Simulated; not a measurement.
**AlNi2: energy landscapes**

Aim: for AlNi2, break the symmetry and see whether a relaxation comes back.

Computed with an electronic-structure code (DFT PBEsol, scalar-relativistic, plane waves, PAW, unless a step's input says otherwise).

1 further run of the same task is left out (set aside as unsound or not needed).

### Step 1. The starting structure

Symmetry: P-3m1, No. 164, trigonal system. Conventional cell: a = 3.975 Å, b = 3.975 Å, c = 4.906 Å, α = 90.00°, β = 90.00°, γ = 120.00°. Al (site symmetry 3m) has 8 Ni at 2.37 to 2.48 Å as nearest neighbours. Around Ni (site symmetry 3m) lie 5 Al at 2.37 to 2.48 Å and 3 Ni at 2.47 Å. Ni (site symmetry -3m) has 8 Ni at 2.45 to 2.47 Å and 6 Al at 2.75 Å as nearest neighbours. Ni (site symmetry -3m) is surrounded by 8 Ni at 2.45 to 2.76 Å and 6 Al at 2.48 Å.

Coordinates:

```
CELL_PARAMETERS angstrom
3.97490 0.00000 0.00000
-1.98745 3.44236 0.00000
0.00000 0.00000 4.90604
ATOMIC_POSITIONS crystal
Al 0.33333 0.66667 0.19258
Al 0.66667 0.33333 0.80742
Ni 0.33333 0.66667 0.68754
Ni 0.66667 0.33333 0.31246
Ni 0.00000 0.00000 0.50000
Ni 0.00000 0.00000 0.00000
```

It goes back to an entry of the Materials Project, which need not be the stable form.

It is the result of an earlier relaxation at this level (volume 11.19 Å³/atom; gap on the mesh: none (metal)).

### Step 2. Zero of the scan

File input.yaml:

```yaml
crystal:
  lattice:
    - [3.9748989549, 0.0, 0.0]
    - [-1.9874494774, 3.4423634724, 0.0]
    - [0.0, 0.0, 4.9060444298]
  atoms:
    - { symbol: Al, position: [0.3333333333, 0.6666666667, 0.1925788628] }
    - { symbol: Al, position: [0.6666666667, 0.3333333333, 0.8074211372] }
    - { symbol: Ni, position: [0.3333333333, 0.6666666667, 0.6875372665] }
    - { symbol: Ni, position: [0.6666666667, 0.3333333333, 0.3124627335] }
    - { symbol: Ni, position: [0.0, 0.0, 0.5] }
    - { symbol: Ni, position: [0.0, 0.0, 0.0] }
basis:
  ecutwfc: 420
kpoints:
  mp_grid: { grid: [12, 12, 8] }
hamiltonian:
  xc: pbesol
scf:
  occupations: { method: gaussian, width: 0.15 }
output:
  forces: true
  stress: true
  eigenvalues: true
```

The run is started by

```bash
> dft run input.yaml --threads 2 --pin off --max-ram 5120MiB --backend cpu --events-out ev --progress --plain --runs-dir out
```

What it wrote, cut to the lines that bear on the results:

```text
Warning: RAYON_NUM_THREADS=2 ignored (pool sized by the plan → 2); use --threads N
[...]
Pseudopotentials: kind: paw
Pseudopotential: Al, paw, valence charge 3, recommended cutoff 420 eV (normal), Al.paw
Pseudopotential: Ni, paw, valence charge 18, recommended cutoff 420 eV (normal), Ni.paw
Functional definition: PBEsol
[...]
Crystal: 6 atoms, lattice volume = 67.130 Å³
Basis set: ecut = 420 eV, 1337 PW (Γ), exchange–correlation on 54×54×72 points (8 copies of the dense FFT grid, shifted against one another)
Bands: 47, of which v1, the nominal top of the filled ones, is band 39 counted from 1 (38 counted from 0)
Symmetry: 12 space group operations
Space group: P-3m1 (ITA 164), of the structure as read, at distance tolerance 4.1e-5 Å
k-points: 131 of 1152
[...]
SCF iter   1: F=—  HF=-24272.082074 eV  |F-HF|=—  |Δ(HF+E_count)|=         —  Δρ=2.49e-2  dr2=2.61e-1  ethr=1.77e-3  ⟨swp⟩=6.3  Hψ=23393  notcnv=0  defer=8
[...]
SCF iter   8: F=-24272.046686 eV  HF=-24272.046686 eV  |F-HF|=7.13e-9  |Δ(HF+E_count)|=   3.42e-8  Δρ=2.99e-6  dr2=6.78e-9  ethr=1.28e-10  ⟨swp⟩=8.2  Hψ=25985  notcnv=0
[...]
SCF converged after 8 iterations
Free energy (F): -24272.046686 eV
[...]
E sigma→0 (E₀):  -24272.029582 eV
Entropy (-TS):   -0.034209 eV (-5.702 meV/atom)
Fermi energy:    15.610574 eV
[...]
--- Forces (eV/Å), atoms counted from 1 ---
  atom   1  Al    -0.00000000     0.00000000    -0.00010917
  atom   2  Al     0.00000000    -0.00000000     0.00010917
  atom   3  Ni     0.00000000     0.00000000    -0.00652500
  atom   4  Ni    -0.00000000    -0.00000000     0.00652500
  atom   5  Ni     0.00000000     0.00000000     0.00000000
  atom   6  Ni     0.00000000    -0.00000000     0.00000000
[...]
--- Stress (GPa, compression-positive) ---
        0.057864       0.000000      -0.000000
        0.000000       0.057864       0.000000
       -0.000000       0.000000      -0.027196
  P = ⅓ Tr σ = 0.0295 GPa (0.295 kbar)
--- Band table (eV; the first three rows and the last of 131) ---
[...]
```

It took 12 s on 2 threads of Arm Neoverse V1, shared host; peak memory 0.55 GiB.

The reference gives a free energy of -24272.0467 eV, pressure 0.03 GPa, largest force 0.007 eV/Å and gap on the mesh none (metal).

### Step 3. The disturbance

All atoms moved at random, sigma 0.1 Å a component. Displacements in the unstrained cell, with the mean shift removed:

| atom | ux (Å) | uy (Å) | uz (Å) |
| --- | --- | --- | --- |
| Al1 | -0.088 | 0.047 | 0.059 |
| Al2 | 0.196 | -0.005 | 0.016 |
| Ni3 | -0.028 | -0.081 | 0.048 |
| Ni4 | -0.016 | -0.050 | 0.150 |
| Ni5 | -0.016 | -0.202 | -0.252 |
| Ni6 | -0.048 | 0.290 | -0.021 |

### Step 4. Single point of the disturbed structure

File input.yaml:

```yaml
crystal:
  lattice:
    - [3.9748989549, 0.0, 0.0]
    - [-1.9874494774, 3.4423634724, 0.0]
    - [0.0, 0.0, 4.9060444298]
  atoms:
    - { symbol: Al, position: [0.3179997158, 0.6803218677, 0.2046890827] }
    - { symbol: Al, position: [0.7153021292, 0.3318974858, 0.8107764237] }
    - { symbol: Ni, position: [0.3146398985, 0.6432386683, 0.6973418373] }
    - { symbol: Ni, position: [0.6554091158, 0.318937394, 0.3429485147] }
    - { symbol: Ni, position: [-0.0332686867, -0.0585899413, 0.4486093597] }
    - { symbol: Ni, position: [0.0299178273, 0.0841945255, -0.0043652181] }
basis:
  ecutwfc: 420
kpoints:
  mp_grid: { grid: [12, 12, 8] }
hamiltonian:
  xc: pbesol
scf:
  occupations: { method: gaussian, width: 0.15 }
output:
  forces: true
  stress: true
  eigenvalues: true
```

The run is started by

```bash
> dft run input.yaml --threads 2 --pin off --max-ram 5120MiB --backend cpu --events-out ev --progress --plain --runs-dir out
```

What it wrote, cut to the lines that bear on the results:

```text
Warning: RAYON_NUM_THREADS=2 ignored (pool sized by the plan → 2); use --threads N
[...]
[... 4 set-up lines as earlier in the session ...]
[...]
Crystal: 6 atoms, lattice volume = 67.130 Å³
Basis set: ecut = 420 eV, 1337 PW (Γ), exchange–correlation on 54×54×72 points (8 copies of the dense FFT grid, shifted against one another)
Bands: 47, of which v1, the nominal top of the filled ones, is band 39 counted from 1 (38 counted from 0)
Symmetry: 1 space group operations
Space group: P1 (ITA 1), of the structure as read, at distance tolerance 4.1e-5 Å
k-points: 580 of 1152 (time reversal used)
[...]
SCF iter   1: F=—  HF=-24270.799075 eV  |F-HF|=—  |Δ(HF+E_count)|=         —  Δρ=2.37e-2  dr2=2.26e-1  ethr=1.77e-3  ⟨swp⟩=6.4  Hψ=104171  notcnv=0  defer=49
[...]
SCF iter   8: F=-24270.765694 eV  HF=-24270.765694 eV  |F-HF|=1.71e-8  |Δ(HF+E_count)|=   2.40e-8  Δρ=5.15e-6  dr2=2.02e-8  ethr=1.28e-10  ⟨swp⟩=8.4  Hψ=118928  notcnv=0
[...]
SCF converged after 8 iterations
Free energy (F): -24270.765694 eV
[...]
E sigma→0 (E₀):  -24270.744447 eV
Entropy (-TS):   -0.042495 eV (-7.082 meV/atom)
Fermi energy:    15.606345 eV
[...]
--- Forces (eV/Å), atoms counted from 1 ---
  atom   1  Al     0.71234715    -0.04514773    -0.46990396
  atom   2  Al    -3.55807865     0.09889218     0.25224457
  atom   3  Ni     1.73996277     1.19403343    -0.96766391
  atom   4  Ni    -0.32978913    -0.83516138    -0.91514170
  atom   5  Ni    -0.18451185     1.73775033     2.48523851
  atom   6  Ni     1.62007687    -2.15040238    -0.38480765
[...]
--- Stress (GPa, compression-positive) ---
        8.692348       1.792711       1.814462
        1.792711      13.474481      -2.358067
        1.814461      -2.358067       7.214377
  P = ⅓ Tr σ = 9.7937 GPa (97.937 kbar)
--- Band table (eV; the first three rows and the last of 580) ---
[...]
```

Wall time 97 s (2 threads of Arm Neoverse V1, shared host); peak memory 1.4 GiB.

### Step 5. Relaxation of the disturbed structure

Changes to input.yaml since step 4:

```diff
@@ -24 +24,5 @@
   eigenvalues: true
+relax:
+  adjacent_minimum: "off"
+  f_tol: 0.01
+  max_steps: 80
```

The run is started by

```bash
> dft run input.yaml --threads 2 --pin off --max-ram 5120MiB --backend cpu --events-out ev --progress --plain --runs-dir out
```

What it wrote, cut to the lines that bear on the results:

```text
Warning: output.stress: scf.convergence.dr2_threshold = 1e-7 eV (the SCF's general default) is looser than the 6e-10 eV advised for a printed stress (1e-10 eV for each atom of the cell: 6). What an SCF threshold leaves in a stress goes as its square root, and in the free energy as the [...]
Warning: RAYON_NUM_THREADS=2 ignored (pool sized by the plan → 2); use --threads N
[...]
[... 4 set-up lines as earlier in the session ...]
[...]
Crystal: 6 atoms, lattice volume = 67.130 Å³
Basis set: ecut = 420 eV, 1337 PW (Γ), exchange–correlation on 54×54×72 points (8 copies of the dense FFT grid, shifted against one another)
Bands: 47, of which v1, the nominal top of the filled ones, is band 39 counted from 1 (38 counted from 0)
[... 2 set-up lines as earlier in the session ...]
[...]
  atom   3  Ni     0.00001169    -0.00002404     0.00008713
  atom   4  Ni     0.00006102    -0.00002149     0.00017177
  atom   5  Ni    -0.00006910    -0.00003352    -0.00013845
  atom   6  Ni    -0.00008704     0.00007926    -0.00024456
[...]
--- Stress (GPa, compression-positive) ---
        0.054219      -0.000134      -0.000039
       -0.000134       0.054138       0.000024
       -0.000039       0.000023      -0.033006
  P = ⅓ Tr σ = 0.0251 GPa (0.251 kbar)
--- Band table (eV; the first three rows and the last of 580) ---
[...]
--- Relaxed structure (5 steps of the walk, 5 accepted, 0 SCFs on fresh bases) ---
  F+E_penalty+E_count = -24272.04669635 eV   max|allowed force component| = 1.091e-3 eV/Å
  atoms:
    - { symbol: Al, position: [0.3333341322333175, 0.6666653889822001, 0.19234939398323675] }
    - { symbol: Al, position: [0.6666639741931609, 0.33333405894496476, 0.8076441720973607] }
    - { symbol: Ni, position: [0.33333241820187004, 0.6666684865846816, 0.6871921050025942] }
    - { symbol: Ni, position: [0.666666548501826, 0.33333376405343756, 0.3127996044974014] }
    - { symbol: Ni, position: [2.105667550139769e-6, 1.9061308948476956e-6, 0.5000064765095698] }
    - { symbol: Ni, position: [8.21102275146403e-7, -3.604696179134133e-6, 8.2479098368762e-6] }
```

Wall time 8.6 min (2 threads of Arm Neoverse V1, shared host); peak memory 1.4 GiB.

The steps of the relaxation:

| step | energy from step 1 (eV/cell) | largest force component (eV/Å) |
| --- | --- | --- |
| 1 | 0.0000 | 3.5579 |
| 2 | -0.6634 | 2.0588 |
| 3 | -1.2661 | 0.2982 |
| 4 | -1.2809 | 0.0152 |
| 5 | -1.2810 | 0.0011 |

Step 1 is the start.

### Step 6. Breaking the symmetry

All atoms moved at random, sigma 0.02 Å a component, cell strained at random, sigma 0.06. Displacements in the unstrained cell, with the mean shift removed:

| atom | ux (Å) | uy (Å) | uz (Å) |
| --- | --- | --- | --- |
| Al1 | 0.010 | 0.022 | 0.034 |
| Al2 | 0.002 | 0.024 | -0.030 |
| Ni3 | 0.011 | -0.032 | -0.030 |
| Ni4 | 0.022 | -0.002 | 0.022 |
| Ni5 | 0.002 | 0.005 | -0.002 |
| Ni6 | -0.047 | -0.017 | 0.005 |

Strain (xx, yy, zz, yz, xz, xy; engineering shear): (-0.0147, 0.0934, 0.0335, 0.0101, 0.0138, -0.0864).

### Step 7. Single point of the disturbed structure

File input.yaml:

```yaml
crystal:
  lattice:
    - [3.916545381, -0.1716304865, 0.027472358]
    - [-2.1069090518, 3.8496933878, 0.0036140861]
    - [0.0339079334, 0.0247275375, 5.0705162228]
  atoms:
    - { symbol: Al, position: [0.33891078, 0.6729318178, 0.199502871] }
    - { symbol: Al, position: [0.6706953028, 0.3402503883, 0.8013357821] }
    - { symbol: Ni, position: [0.3313646228, 0.6573197834, 0.6814490974] }
    - { symbol: Ni, position: [0.6718666678, 0.3328644221, 0.3169818796] }
    - { symbol: Ni, position: [0.0013353201, 0.0015222304, 0.4996903765] }
    - { symbol: Ni, position: [-0.0141726935, -0.0048886421, 0.0010399934] }
basis:
  ecutwfc: 420
kpoints:
  mp_grid: { grid: [12, 12, 8] }
hamiltonian:
  xc: pbesol
scf:
  occupations: { method: gaussian, width: 0.15 }
output:
  forces: true
  stress: true
  eigenvalues: true
```

The run is started by

```bash
> dft run input.yaml --threads 2 --pin off --max-ram 5120MiB --backend cpu --events-out ev --progress --plain --runs-dir out
```

What it wrote, cut to the lines that bear on the results:

```text
Warning: RAYON_NUM_THREADS=2 ignored (pool sized by the plan → 2); use --threads N
[...]
[... 4 set-up lines as earlier in the session ...]
[...]
Crystal: 6 atoms, lattice volume = 74.612 Å³
Basis set: ecut = 420 eV, 1461 PW (Γ), exchange–correlation on 54×60×72 points (8 copies of the dense FFT grid, shifted against one another)
Bands: 47, of which v1, the nominal top of the filled ones, is band 39 counted from 1 (38 counted from 0)
[... 1 set-up line as earlier in the session ...]
Space group: P1 (ITA 1), of the structure as read, at distance tolerance 4.2e-5 Å
k-points: 580 of 1152 (time reversal used)
[...]
SCF iter   1: F=—  HF=-24271.289112 eV  |F-HF|=—  |Δ(HF+E_count)|=         —  Δρ=2.33e-2  dr2=2.58e-1  ethr=1.77e-3  ⟨swp⟩=6.0  Hψ=102196  notcnv=0  defer=30
[...]
SCF iter   8: F=-24271.256330 eV  HF=-24271.256330 eV  |F-HF|=2.58e-8  |Δ(HF+E_count)|=   3.57e-8  Δρ=6.02e-6  dr2=2.59e-8  ethr=1.28e-10  ⟨swp⟩=8.3  Hψ=116411  notcnv=0
[...]
SCF converged after 8 iterations
Free energy (F): -24271.256330 eV
[...]
E sigma→0 (E₀):  -24271.235304 eV
Entropy (-TS):   -0.042053 eV (-7.009 meV/atom)
Fermi energy:    13.659536 eV
[...]
--- Forces (eV/Å), atoms counted from 1 ---
  atom   1  Al     0.13273261     0.15224124    -0.18756701
  atom   2  Al    -0.43354875    -0.55827090     0.29443468
  atom   3  Ni     0.17028176     0.30856814     0.19978645
  atom   4  Ni    -0.21568395    -0.06701048    -0.20970379
  atom   5  Ni     0.03235199    -0.03490431     0.04497972
  atom   6  Ni     0.31387221     0.19938392    -0.14192810
[...]
--- Stress (GPa, compression-positive) ---
       -6.229961       8.054704      -5.357649
        8.054703     -20.492840      -5.345675
       -5.357649      -5.345676     -13.731648
  P = ⅓ Tr σ = -13.4848 GPa (-134.848 kbar)
--- Band table (eV; the first three rows and the last of 580) ---
[...]
```

It took 1.7 min on 2 threads of Arm Neoverse V1, shared host; peak memory 1.5 GiB.

(Continued in part 2 of 2.)
